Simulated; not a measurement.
# TiO: interstitial O, part 2 of 3

What does interstitial O do to the electrons of TiO? The defect is relaxed in a supercell and its densities are compared with the perfect crystal's.

DFT PBE, scalar-relativistic, plane waves, PAW. The steps go on from the part before.

### 4 The neutral defect

File input.yaml:

```yaml
crystal:
  lattice:
    - [-1.763556, 4.142, 5.58309]
    - [-1.763556, -4.142, 5.58309]
    - [7.576444, 0.0, 5.58309]
  atoms:
    - { symbol: Ti, position: [0.2544628252, 0.2470657118, -0.0013783032] }
    - { symbol: Ti, position: [0.7511251574, 0.7578193157, -0.0001181701] }
    - { symbol: Ti, position: [0.25860323, 0.7460734841, 0.4973079217] }
    - { symbol: Ti, position: [0.7547248167, 0.2450653426, 0.49844226] }
    - { symbol: Ti, position: [0.9271633091, 0.9121681792, 0.3430765672] }
    - { symbol: Ti, position: [0.4260409197, 0.4176677219, 0.336865061] }
    - { symbol: Ti, position: [0.9222860859, 0.4214629812, 0.8335104966] }
    - { symbol: Ti, position: [0.422428403, 0.9175484702, 0.8385319475] }
    - { symbol: Ti, position: [0.097013056, 0.0858507662, 0.6529079028] }
    - { symbol: Ti, position: [0.585810564, 0.5824457189, 0.6638463978] }
    - { symbol: Ti, position: [0.0901607407, 0.576065643, 0.1618784275] }
    - { symbol: Ti, position: [0.5886149579, 0.0891132676, 0.1625552571] }
    - { symbol: Ti, position: [0.1657725852, 0.1553089429, 0.3520100966] }
    - { symbol: Ti, position: [0.6602902615, 0.6453734178, 0.3642252293] }
    - { symbol: Ti, position: [0.1655036404, 0.6579335839, 0.8526278272] }
    - { symbol: Ti, position: [0.6682298128, 0.1693471782, 0.8485043219] }
    - { symbol: Ti, position: [0.841828131, 0.8373053841, 0.6413453342] }
    - { symbol: Ti, position: [0.3417231772, 0.3356551276, 0.6480279727] }
    - { symbol: Ti, position: [0.8439644101, 0.3374255257, 0.1505838673] }
    - { symbol: Ti, position: [0.3437284538, 0.8345207352, 0.1510392173] }
    - { symbol: O, position: [0.0911086511, 0.0827803662, 0.1703659351], spin: 0.2 }
    - { symbol: O, position: [0.5941802359, 0.590976943, 0.1753070047] }
    - { symbol: O, position: [0.0954394727, 0.5836249886, 0.6670764808] }
    - { symbol: O, position: [0.5911637562, 0.0865749115, 0.6718965992] }
    - { symbol: O, position: [0.939620866, 0.9039704687, 0.7896904342], spin: 0.2 }
    - { symbol: O, position: [0.416057992, 0.413351698, 0.8261691206] }
    - { symbol: O, position: [0.9212703935, 0.4074144667, 0.330513015] }
    - { symbol: O, position: [0.4237817663, 0.9124610529, 0.3268909116] }
    - { symbol: O, position: [0.3341866546, 0.323186713, 0.1745230112] }
    - { symbol: O, position: [0.8372317156, 0.7890572889, 0.2107872595], spin: 0.2 }
    - { symbol: O, position: [0.3343587419, 0.8268594909, 0.6720849332] }
    - { symbol: O, position: [0.835004918, 0.3262405943, 0.6708444194] }
    - { symbol: O, position: [0.6784201336, 0.6802756729, 0.822224273] }
    - { symbol: O, position: [0.1721171421, 0.1688721304, 0.8265790727], spin: 0.2 }
    - { symbol: O, position: [0.6776021578, 0.1649466444, 0.3273398776] }
    - { symbol: O, position: [0.1783704091, 0.6657695264, 0.3280725315] }
    - { symbol: O, position: [0.7526500753, 0.7431037169, 0.5016559378] }
    - { symbol: O, position: [0.2606854037, 0.2492692015, 0.4951632374] }
    - { symbol: O, position: [0.718680671, 0.3270381852, -0.0032663408], spin: 0.2 }
    - { symbol: O, position: [0.2544639567, 0.7481936874, 0.0005551765], spin: 0.2 }
    - { symbol: O, position: [-0.2101276192, 0.0006985134, 0.0033461247], spin: 0.2 }
magnetization:
  spin_polarized: true
basis:
  ecutwfc: 420
  fft_grid_basis: typed
kpoints:
  mp_grid: { grid: [2, 2, 2] }
hamiltonian:
  xc: pbe
  pseudopotentials: { kind: paw }
scf:
  occupations: { method: gaussian, width: 0.05 }
output:
  forces: true
  stress: false
  eigenvalues: true
  bader: true
  write_density: true
  volumetric_format: npy
  populations: true
```

On the command line:

```sh
> dft run input.yaml --threads 4 --pin off --max-ram 10240MiB --backend cpu --events-out ev --progress --plain --runs-dir out
```

The log of the run:

```text
Warning: RAYON_NUM_THREADS=4 ignored (pool sized by the plan → 4); use --threads N
Engine: dft, x86_64-unknown-linux-gnu
Pseudopotentials: kind: paw
Pseudopotential: Ti, paw, valence charge 12, recommended cutoff 420 eV (normal), Ti.paw
Pseudopotential: O, paw, valence charge 6, recommended cutoff 420 eV (normal), O.paw
Functional definition: PBE
  parameter kappa = 0.804
  parameter beta = 0.06672455060314922
  exchange = pbe_x(kappa = kappa, mu = beta*pi^2/3)
  correlation = pbe_c(beta = beta)
Crystal: 41 atoms, lattice volume = 431.978 Å³
Basis set: ecut = 420 eV, 8403 PW (Γ), exchange–correlation on 96×96×128 points (8 copies of the dense FFT grid, shifted against one another)
Bands: 225, of which v1, the nominal top of the filled ones, is band 183 counted from 1 (182 counted from 0)
Symmetry: 1 space group operations
Space group: P1 (ITA 1), of the structure as read, at distance tolerance 7.6e-5 Å
Magnetic group: BNS 1.1 (UNI 1), of the structure as read, at distance tolerance 7.6e-5 Å
k-points: 8
Non-local potential: Ti, projectors of the file, l = 0: 3, l = 1: 2, l = 2: 3, l = 3: 1
Non-local potential: O, projectors of the file, l = 0: 2, l = 1: 2, l = 2: 1
PAW form: soft (Blöchl's): semilocal exchange-correlation on the pseudo side does not see the compensation charge
PAW one-centre angular grid: Ti, 590 points (default); XC on 64 Gauss nodes
PAW one-centre angular grid: O, 110 points (default); XC on 64 Gauss nodes
Initial density: superposition of atomic densities (chi_scale 0.1, normalization cell, long waves kept (reshape's long-wave potential 0.29 eV rms))
Starting moments: Σ|m| = 1.4 μB on 7 of 41 sites
Initial wavefunctions: pseudopotential atomic-orbital guess
Functional: x = pbe(κ = 0.804, μ = 0.2195149727645171), c = pbe(β = 0.06672455060314922)
SCF iter   1: F=—  HF=-61987.009785 eV  |F-HF|=—  |Δ(HF+E_count)|=         —  Δρ=7.99e-2 (↑7.99e-2 ↓7.50e-2)  dr2=2.34e2  dr2_m=1.48e-1  M=0.040 μB ∫|m|=0.428 μB  β_m=0.30  ethr=3.10e-3  ⟨swp⟩=6.5  Hψ=14104  notcnv=0  defer=12
Mixer restart at iter 1: flushing history
preconditioner: auto → Kerker (q_TF=auto, 2.654 Å⁻¹)  [metal: Δε(μ)=0.039 eV  Ē_g=8.221 eV  σ=0.050 eV  W_gap=0.42  n_scr=138 (ndim 8)  ℏωp=25.6 eV  f_vac=0.000  D(μ)=11.95/eV (n_scr^D=86)]
spin=Collinear: Kerker preconditioning applied to the charge; magnetization (m = ρ↑ − ρ↓) channel mixes plain (no charge-response kernel on spin).
SCF iter   2: F=—  HF=-61961.853772 eV  |F-HF|=—  |Δ(HF+E_count)|=    2.52e1  Δρ=3.32e-2 (↑3.32e-2 ↓3.00e-2)  dr2=5.08e1  dr2_m=9.62e-2  M=0.015 μB ∫|m|=0.262 μB  β_m=0.33  ethr=3.10e-3  ⟨swp⟩=3.1  Hψ=7014  notcnv=0  defer=550
SCF iter   3: F=—  HF=-61957.823984 eV  |F-HF|=—  |Δ(HF+E_count)|=    4.03e0  Δρ=2.09e-2 (↑2.03e-2 ↓2.09e-2)  dr2=2.82e1  dr2_m=4.56e-2  M=0.002 μB ∫|m|=0.177 μB  β_m=0.44  ethr=3.10e-3  ⟨swp⟩=2.6  Hψ=5335  notcnv=0  defer=530
SCF iter   4: F=—  HF=-61960.098104 eV  |F-HF|=—  |Δ(HF+E_count)|=    2.27e0  Δρ=1.32e-2 (↑1.24e-2 ↓1.32e-2)  dr2=8.80e0  dr2_m=5.86e-3  M=-0.002 μB ∫|m|=0.084 μB  β_m=0.52  ethr=3.10e-3  ⟨swp⟩=2.9  Hψ=5597  notcnv=0  defer=530
SCF iter   5: F=—  HF=-61959.089212 eV  |F-HF|=—  |Δ(HF+E_count)|=    1.01e0  Δρ=8.37e-3 (↑8.28e-3 ↓8.37e-3)  dr2=2.12e0  dr2_m=1.12e-3  M=-0.006 μB ∫|m|=0.020 μB  β_m=0.51  ethr=2.40e-3  ⟨swp⟩=2.4  Hψ=5679  notcnv=0  defer=522
SCF iter   6: F=—  HF=-61959.079970 eV  |F-HF|=—  |Δ(HF+E_count)|=   9.24e-3  Δρ=5.16e-3 (↑5.02e-3 ↓5.16e-3)  dr2=7.69e-1  dr2_m=9.61e-4  M=-0.004 μB ∫|m|=0.020 μB  β_m=0.60  ethr=5.79e-4  ⟨swp⟩=3.0  Hψ=4380  notcnv=0  defer=514
SCF iter   7: F=—  HF=-61959.302994 eV  |F-HF|=—  |Δ(HF+E_count)|=   2.23e-1  Δρ=3.24e-3 (↑3.24e-3 ↓3.21e-3)  dr2=3.75e-1  dr2_m=2.79e-4  M=-0.002 μB ∫|m|=0.015 μB  β_m=0.58  ethr=2.10e-4  ⟨swp⟩=2.5  Hψ=5002  notcnv=0  defer=514
SCF iter   8: F=—  HF=-61959.325263 eV  |F-HF|=—  |Δ(HF+E_count)|=   2.23e-2  Δρ=1.81e-3 (↑1.81e-3 ↓1.80e-3)  dr2=1.23e-1  dr2_m=6.66e-5  M=-0.001 μB ∫|m|=0.011 μB  β_m=0.60  ethr=1.02e-4  ⟨swp⟩=2.0  Hψ=4848  notcnv=0  defer=514
SCF iter   9: F=—  HF=-61959.329652 eV  |F-HF|=—  |Δ(HF+E_count)|=   4.39e-3  Δρ=1.10e-3 (↑1.10e-3 ↓1.09e-3)  dr2=4.06e-2  dr2_m=1.11e-5  M=-0.000 μB ∫|m|=0.007 μB  β_m=0.74  ethr=3.36e-5  ⟨swp⟩=2.0  Hψ=4070  notcnv=0  defer=514
[... 4 lines left out ...]
SCF iter  14: F=—  HF=-61959.335602 eV  |F-HF|=—  |Δ(HF+E_count)|=   1.22e-4  Δρ=1.06e-4 (↑1.06e-4 ↓1.05e-4)  dr2=3.05e-4  dr2_m=1.01e-7  M=-0.000 μB ∫|m|=0.001 μB  β_m=0.65  ethr=9.41e-8  ⟨swp⟩=2.0  Hψ=4914  notcnv=0  defer=512
SCF iter  15: F=—  HF=-61959.335587 eV  |F-HF|=—  |Δ(HF+E_count)|=   1.45e-5  Δρ=4.33e-5 (↑4.33e-5 ↓4.24e-5)  dr2=7.55e-5  dr2_m=8.00e-9  M=-0.000 μB ∫|m|=0.000 μB  β_m=0.62  ethr=8.32e-8  ⟨swp⟩=2.0  Hψ=4366  notcnv=0  defer=512
SCF iter  16: F=—  HF=-61959.335580 eV  |F-HF|=—  |Δ(HF+E_count)|=   7.10e-6  Δρ=2.29e-5 (↑2.29e-5 ↓2.26e-5)  dr2=2.74e-5  dr2_m=2.12e-9  M=-0.000 μB ∫|m|=0.000 μB  β_m=0.69  ethr=2.06e-8  ⟨swp⟩=2.0  Hψ=4380  notcnv=0  defer=512
SCF iter  17: F=—  HF=-61959.335583 eV  |F-HF|=—  |Δ(HF+E_count)|=   2.87e-6  Δρ=2.01e-5 (↑2.01e-5 ↓2.01e-5)  dr2=1.83e-5  dr2_m=5.09e-10  M=-0.000 μB ∫|m|=0.000 μB  β_m=0.70  ethr=7.49e-9  ⟨swp⟩=2.0  Hψ=4468  notcnv=0  defer=512
SCF iter  18: F=—  HF=-61959.335583 eV  |F-HF|=—  |Δ(HF+E_count)|=   2.39e-7  Δρ=1.18e-5 (↑1.17e-5 ↓1.18e-5)  dr2=7.72e-6  dr2_m=2.89e-10  M=-0.000 μB ∫|m|=0.000 μB  β_m=0.67  ethr=5.00e-9  ⟨swp⟩=2.0  Hψ=3904  notcnv=0  defer=512
SCF iter  19: F=—  HF=-61959.335583 eV  |F-HF|=—  |Δ(HF+E_count)|=   4.37e-7  Δρ=7.47e-6 (↑7.47e-6 ↓7.47e-6)  dr2=2.97e-6  dr2_m=1.24e-10  M=-0.000 μB ∫|m|=0.000 μB  β_m=0.60  ethr=2.11e-9  ⟨swp⟩=2.0  Hψ=4818  notcnv=0  defer=512
SCF iter  20: F=—  HF=-61959.335583 eV  |F-HF|=—  |Δ(HF+E_count)|=   2.43e-7  Δρ=4.68e-6 (↑4.68e-6 ↓4.60e-6)  dr2=7.31e-7  dr2_m=1.52e-10  M=-0.000 μB ∫|m|=0.000 μB  β_m=0.62  ethr=8.10e-10  ⟨swp⟩=2.0  Hψ=4106  notcnv=0  defer=512
SCF iter  21: F=—  HF=-61959.335583 eV  |F-HF|=—  |Δ(HF+E_count)|=   2.29e-7  Δρ=3.42e-6 (↑3.41e-6 ↓3.42e-6)  dr2=3.70e-7  dr2_m=4.66e-11  M=-0.000 μB ∫|m|=0.000 μB  β_m=0.58  ethr=2.00e-10  ⟨swp⟩=2.0  Hψ=4717  notcnv=0  defer=512
SCF iter  22: F=—  HF=-61959.335583 eV  |F-HF|=—  |Δ(HF+E_count)|=   3.27e-8  Δρ=2.18e-6 (↑2.17e-6 ↓2.18e-6)  dr2=1.90e-7  dr2_m=9.46e-12  M=-0.000 μB ∫|m|=0.000 μB  β_m=0.60  ethr=1.01e-10  ⟨swp⟩=2.0  Hψ=4167  notcnv=0  defer=512
SCF iter  23: F=-61959.335583 eV  HF=-61959.335583 eV  |F-HF|=6.29e-8  |Δ(HF+E_count)|=   2.72e-9  Δρ=1.21e-6 (↑1.20e-6 ↓1.21e-6)  dr2=7.86e-8  dr2_m=1.44e-12  M=-0.000 μB ∫|m|=0.000 μB  ethr=2.73e-11  ⟨swp⟩=16.2  Hψ=15837  notcnv=0
SCF 1 converged in 23 iterations: F = -61959.335583 eV  dr2 = 7.86e-8
WARN: the starting moments were not kept: the SCF closed with an absolute magnetisation of 1.1e-5 μB, where they sum to 1.4 μB in size (7 sites). That is at most 0.1 of that sum. Measured as dr2_m measures the in/out step, that magnetisation stands 5.3e-12 eV from none, at or under the dr2_threshold of 1.0e-7 eV: it is no larger than a step whose dr2_m would equal this threshold. The system may hold no moment; this SCF shows only that its start led to no more than that. To try another start: raise the starting moments (crystal.atoms[].spin, magnetization.per_species, magnetization.initial_magnetization, or on a non-collinear deck that types none of these the spinor_matrix: blocks that start its atoms; where the total moment is fixed, keep their sum and leave initial_magnetization as it is; typed ones take the place of any that the run laid by itself, positive ones on a crystal's lanthanoids without a Hubbard term where scf.initial_density.shell_occupations: [] is typed) or, if the notice of its spin-set hold's release reads "site moments contracting" or "site moments show no strong build", lengthen the hold (scf.mixing.spin_hold: { on: { confirm: 4 } }). Each may lead to a state that holds a moment. A second SCF, from the converged charge density, with the starting moments and any scf.initial_density.shell_occupations laid on it anew, would have followed, and was not run: the deck does not ask for one (magnetization.retry_lost_moments is false, the default). To let it run, set magnetization.retry_lost_moments: true and run the deck again, where that key's refused combinations let it; where memory then withholds it, that run's warning says so.
SCF converged after 23 iterations
Magnetization: -0.0000 μB (183.0000 up, 183.0000 down)
Absolute magnetization: 0.0000 μB (∫|ρ↑−ρ↓|, with the PAW one-centre terms)
Spin contamination: 0.0000 ħ² per cell (⟨S²⟩ above its minimum at these occupations)
Per-site moments (μB) at R_I (Å): [(3.7755262631903717e-7, 0.8542129548122761), (3.4072324052432477e-7, 0.7683641600784296), (1.2148794485407427e-7, 0.8472272545852444), (6.971353983497058e-8, 0.8484991518872644), (4.487877550127105e-7, 0.8381703665163661), (1.1928834243633618e-7, 0.8409786831718001), (2.0995270887142908e-7, 0.8121620714664194), (-3.9417490619078464e-7, 0.8452686274926234), (-9.428962158450354e-8, 0.82091099255224), (-4.733587570317561e-7, 0.8368240392473127), (-3.2383018258218436e-7, 0.8168410219211194), (-1.2974531964791437e-7, 0.7696519417040208), (-1.849593611110826e-7, 0.8251130551300248), (-2.7577894079594804e-7, 0.8086085123740268), (-8.231696298080534e-8, 0.8233125405767238), (-4.593849648562216e-7, 0.7590293297526526), (-6.42318598126606e-8, 0.8000740849978537), (-2.467754562221422e-7, 0.8190759249292845), (-1.3187683179042955e-6, 0.7931888001611888), (6.571705122626801e-8, 0.8254206465277635), (-1.182232009000253e-8, 0.8542129548122761), (2.151303102289386e-8, 0.8500319803800975), (1.106207901832953e-8, 0.8472272545852444), (7.33410576085995e-9, 0.8484991518872644), (-4.151133844976574e-9, 0.8000740849978537), (2.7585018674982848e-8, 0.851750524056366), (2.0743381074703182e-8, 0.8492958650746576), (2.323957503244434e-8, 0.858204986566281), (4.113424113874841e-8, 0.8364962949838125), (-1.497705566711293e-8, 0.8121202880646896), (-1.7862695211823917e-10, 0.8477901953064839), (-2.959970959364746e-8, 0.8593930286759451), (3.963653031199874e-9, 0.8452686274926234), (-1.5505377605886747e-8, 0.858296882353029), (-4.882026128407648e-8, 0.8560506657858147), (-2.6515054715001806e-8, 0.847738741751861), (4.404790102367799e-8, 0.8034757114194706), (7.18551824013639e-8, 0.8190759249292845), (-1.1104886146842104e-7, 0.7931888001611888), (-4.327122188138078e-8, 0.8233125405767238), (-5.388390282816007e-8, 0.7590293297526526)]
Free energy (F): -61959.335583 eV
Harris-Foulkes:  -61959.335583 eV  (|F-HF|=6.29e-8)
Internal energy: -61959.325604 eV  (E = F + TS)
E sigma→0 (E₀):  -61959.330593 eV
Entropy (-TS):   -0.009979 eV (-0.243 meV/atom)
Fermi energy:    14.859995 eV
--- Per-component energies (eV) ---
  E_band       = -2641.219681
  E_kinetic    = 9203.693663
  E_local      = -21681.084563  (includes V_loc(G=0)·N_el)
  E_nonlocal   = 1155.084409
  E_hartree    = 8652.282869
  E_xc         = -3529.381040
  E_vxc        = -4459.213151  (∫ρ·V_xc dr)
  E_paw        = -24272.113020  (= ΣΔE_a)
  E_vpaw       = -4164.319562  (= ΣTr[D̂ρ^β])
  E_aug_tail   = 0.053609  (compensation charges beyond the density's cutoff)
  E_ewald      = -31487.861533
  E_smearing   = -0.009979  (= −TS)
  E_closure    = -0.000000  (closes the sum)
  Σ components = -61959.335583   (vs F -61959.335583, Δ=0.00e0)
--- Forces (eV/Å), atoms counted from 1 ---
  atom   1  Ti     0.00146024     0.00173515     0.00389233
  atom   2  Ti     0.00109119    -0.00078971    -0.01230962
  atom   3  Ti     0.00062213     0.00529868    -0.00099085
  atom   4  Ti    -0.00079453    -0.00010571    -0.00233433
  atom   5  Ti     0.00098297    -0.00283172     0.00306309
  atom   6  Ti    -0.00162850     0.00249299    -0.00000624
  atom   7  Ti    -0.00501417    -0.00116700     0.00468525
  atom   8  Ti    -0.00160165    -0.00071866    -0.00265218
  atom   9  Ti    -0.00723462    -0.00162720     0.00543740
  atom  10  Ti     0.00173433    -0.00074169    -0.00090609
  atom  11  Ti     0.00159765     0.00501597     0.00080853
  atom  12  Ti     0.00533343     0.00310924     0.00480870
  atom  13  Ti     0.00179495     0.00060073     0.00097381
  atom  14  Ti     0.00334016     0.00187049    -0.00065679
  atom  15  Ti     0.00288024     0.00535972     0.00423827
  atom  16  Ti    -0.00159545    -0.00508753     0.00626760
  atom  17  Ti     0.00105245    -0.00082013    -0.00857748
  atom  18  Ti    -0.00075943    -0.00262524    -0.00102793
  atom  19  Ti     0.00144662    -0.00160168     0.00389040
  atom  20  Ti     0.00132110    -0.00014466    -0.00042156
  atom  21  O     -0.00171714     0.00293645     0.00180142
  atom  22  O     -0.00626652     0.00129181    -0.00835286
  atom  23  O     -0.00004837    -0.00189638     0.00282536
  atom  24  O      0.00024063    -0.00134896    -0.00102085
  atom  25  O      0.00337032    -0.00481630     0.00309277
  atom  26  O     -0.00018535    -0.00348387    -0.00003154
  atom  27  O     -0.00076357     0.00390678     0.00092289
  atom  28  O     -0.00124752    -0.00036539     0.00126174
  atom  29  O     -0.00179036    -0.00115877     0.00033680
  atom  30  O     -0.00095865    -0.00799459    -0.00008388
  atom  31  O      0.00387518     0.00045597    -0.00079827
  atom  32  O      0.00075259     0.00139171    -0.00098567
  atom  33  O      0.00336946    -0.00019522    -0.00595421
  atom  34  O      0.00412252    -0.00027579    -0.00050514
  atom  35  O     -0.00050164    -0.00597356     0.00069289
  atom  36  O     -0.00090510    -0.00088674     0.00121883
  atom  37  O      0.00339286     0.00164449    -0.00319561
  atom  38  O      0.00216541    -0.00186539     0.00265820
  atom  39  O     -0.00182566    -0.00134752     0.00093774
  atom  40  O     -0.00231223     0.00345054     0.00089160
  atom  41  O     -0.00874213     0.00930760    -0.00398431
  max |Σ_I F_I| component: 8.98e-5 eV/Å
--- Band table (eV; the first three rows and the last of 16) ---
[... 4 lines left out ...]
--- Löwdin populations: 41 sites ---
  site symbol       q [e]    m [muB]
     0     Ti     11.3823     0.0000
     1     Ti     11.3048     0.0000
     2     Ti     11.3838     0.0000
     3     Ti     11.3934     0.0000
     4     Ti     11.1798     0.0000
     5     Ti     11.2027     0.0000
     6     Ti     11.1692     0.0000
     7     Ti     11.1732    -0.0000
     8     Ti     11.1465    -0.0000
     9     Ti     11.1964    -0.0000
    10     Ti     11.1504    -0.0000
    11     Ti     11.0992    -0.0000
    12     Ti     11.2170    -0.0000
    13     Ti     11.1584    -0.0000
    14     Ti     11.1823    -0.0000
    15     Ti     11.1410    -0.0000
    16     Ti     11.1618    -0.0000
    17     Ti     11.2087    -0.0000
    18     Ti     11.2004    -0.0000
    19     Ti     11.1871     0.0000
    20      O      6.6871    -0.0000
    21      O      6.6781     0.0000
    22      O      6.6900     0.0000
    23      O      6.6871     0.0000
    24      O      6.6618     0.0000
    25      O      6.6783     0.0000
    26      O      6.6820     0.0000
    27      O      6.6914     0.0000
    28      O      6.6843     0.0000
    29      O      6.6620    -0.0000
    30      O      6.6960    -0.0000
    31      O      6.6974    -0.0000
    32      O      6.6771     0.0000
    33      O      6.6898    -0.0000
    34      O      6.6864    -0.0000
    35      O      6.6790    -0.0000
    36      O      6.6447     0.0000
    37      O      6.6478     0.0000
    38      O      6.6353    -0.0000
    39      O      6.6615    -0.0000
    40      O      6.4596    -0.0000
  spilling = 0.004876 (of n_electrons = 366.000000)
--- Bader charges: 41 sites ---
  site symbol  charge [e]  shift [e]    m [muB]
     0     Ti      1.0157     0.0002     0.0000
     1     Ti      1.1868     0.0015     0.0000
     2     Ti      1.0197     0.0002     0.0000
     3     Ti      1.0164     0.0003     0.0000
     4     Ti      1.4418     0.0005     0.0000
     5     Ti      1.4073     0.0005     0.0000
     6     Ti      1.4755     0.0008     0.0000
     7     Ti      1.4337     0.0004     0.0000
     8     Ti      1.5127     0.0009     0.0000
     9     Ti      1.4353     0.0006     0.0000
    10     Ti      1.4946     0.0008     0.0000
    11     Ti      1.6341     0.0018     0.0000
    12     Ti      1.3690     0.0005     0.0000
    13     Ti      1.4574     0.0013     0.0000
    14     Ti      1.4253     0.0006     0.0000
    15     Ti      1.5717     0.0019     0.0000
    16     Ti      1.5098     0.0015     0.0000
    17     Ti      1.4243     0.0007     0.0000
    18     Ti      1.4436     0.0010     0.0000
    19     Ti      1.4168     0.0006     0.0000
    20      O     -1.3704     0.0002     0.0000
    21      O     -1.3567     0.0004     0.0000
    22      O     -1.3582     0.0003     0.0000
    23      O     -1.3642     0.0003     0.0000
    24      O     -1.2941     0.0012     0.0000
    25      O     -1.3664     0.0004     0.0000
    26      O     -1.3472     0.0004     0.0000
    27      O     -1.3525     0.0002     0.0000
    28      O     -1.3470     0.0003     0.0000
    29      O     -1.2539     0.0012     0.0000
    30      O     -1.3454     0.0001     0.0000
    31      O     -1.3607     0.0001     0.0000
    32      O     -1.3425     0.0003     0.0000
    33      O     -1.3590     0.0001     0.0000
    34      O     -1.3621     0.0002     0.0000
    35      O     -1.3449     0.0003     0.0000
    36      O     -1.2741     0.0016     0.0000
    37      O     -1.2978     0.0014     0.0000
    38      O     -1.2213     0.0013     0.0000
    39      O     -1.2978     0.0011     0.0000
    40      O     -1.0751     0.0051     0.0000
  estimated error of the sums over rays = 6.5e-4 e
```

Run time: 81 s. Hardware: 4 threads of AMD EPYC 9R45 (Zen 5), shared host; peak memory 2.8 GiB.

Density of the defect cell less that of the perfect one in a lattice plane of the grid's cell (edges 7.17 and 7.17 Å, at 0.001 of the third edge), which holds Ti and O.

Ten even steps from ' ' (-4.44 e/Å³) to '@' (7.73 e/Å³):
```
----------------------------------==++####++==--
------------------------------------========----
----------------------------------======--------
----------------------------------========------
------------------------------------------------
----------------------------------::::----------
------------------------------------------------
------------------------------------------------
------------------------------------------------
------------------------------------------------
--------------------------------====------------
------------------------------==++++====--------
------------------------------==##%%**==--------
--------------------------------==++==----------
--------------------------------::..    ::------
--------------====----------------..    ::------
--------------------------------------::--------
----------------------------------======--------
--------------------------------==++####++==----
--------------------------------==++%%@@%%++----
```
Columns run along the first of these edges and rows up along the second, over one cell in 24 and 20 even steps from the bottom left corner. Atoms in the plane (fractional): Ti at (0.25, 0.25), Ti at (0.75, 0.76), O at (0.72, 0.33), O at (0.25, 0.75), O at (0.79, 0.00).

(Part 2 of 3 ends here.)
